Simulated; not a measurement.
# BP: the cost of one run

Method: DFT PBE, scalar-relativistic, plane waves, PAW.

1 further run of the same task is left out (set aside as unsound or not needed).

**1. Starting point**

The structure is hexagonal, space group P6_3mc (No. 186). The conventional cell has a = 3.200 Å, b = 3.200 Å, c = 5.306 Å, α = 90.00°, β = 90.00°, γ = 120.00°. B (site symmetry 3m) is surrounded by 4 P at 1.96 to 1.99 Å. P (site symmetry 3m) has 4 B at 1.96 to 1.99 Å as nearest neighbours.

Structure file:

```
CELL_PARAMETERS angstrom
3.19976 0.00000 0.00000
-1.59988 2.77107 0.00000
0.00000 0.00000 5.30557
ATOMIC_POSITIONS crystal
B 0.66667 0.33333 0.50038
B 0.33333 0.66667 0.00038
P 0.66667 0.33333 0.87462
P 0.33333 0.66667 0.37462
```

It goes back to an entry of the Materials Project, which need not be the stable form.

This cell was relaxed beforehand with the same method: volume 11.76 Å³/atom, gap on the mesh 1.08 eV.

**2. The scan**

The energy is mapped over two normal modes frozen in (zone-centre modes of the cell shown).

- amplitude of mode 4 (215 cm⁻¹), largest displacement: 7 values from −0.208 to 0.208 Å
- amplitude of mode 5 (215 cm⁻¹), largest displacement: 7 values from −0.208 to 0.208 Å

Nothing else is relaxed (the cell and all other modes fixed). Energies count from the relaxed high-symmetry cell. Points are written as (first, second).

The modes come from a phonon run on the reference cell, made beforehand.

The patterns, per unit of each coordinate (Å):

```
atom      x1     y1     z1     x2      y2     z2
  B1   0.941  0.000  0.000  0.000   0.941  0.000
  B2  -0.941  0.000  0.000  0.000  -0.941  0.000
  P3  -1.000  0.000  0.000  0.000  -1.000  0.000
  P4   1.000  0.000  0.000  0.000   1.000  0.000
```

**3. The run at (−0.069 Å, −0.208 Å)**

The input, input.yaml:

```yaml
crystal:
  lattice:
    - [3.1997587598, 0.0, 0.0]
    - [-1.5998793799, 2.771072372, 0.0]
    - [0.0, 0.0, 5.3055677954]
  atoms:
    - { symbol: B, position: [0.6109793345, 0.262712198, 0.5003782292] }
    - { symbol: B, position: [0.3890206655, 0.737287802, 0.0003782292] }
    - { symbol: P, position: [0.7258551462, 0.408394527, 0.8746217708] }
    - { symbol: P, position: [0.2741448538, 0.591605473, 0.3746217708] }
basis:
  ecutwfc: 520.0
kpoints:
  mp_grid: { grid: [12, 12, 6] }
hamiltonian:
  xc: pbe
  pseudopotentials: { kind: paw }
scf:
  occupations: { method: gaussian, width: 0.05 }
output:
  forces: true
  stress: true
  eigenvalues: true
```

Launch:

```sh
dft run input.yaml --threads 1 --pin off --max-ram 2048MiB --backend cpu --events-out ev --progress --plain --runs-dir out
```

Q: Estimate wall time and peak memory on 1 thread of Arm Neoverse N1, shared host.

About 40 s, with a peak of 0.53 GiB.
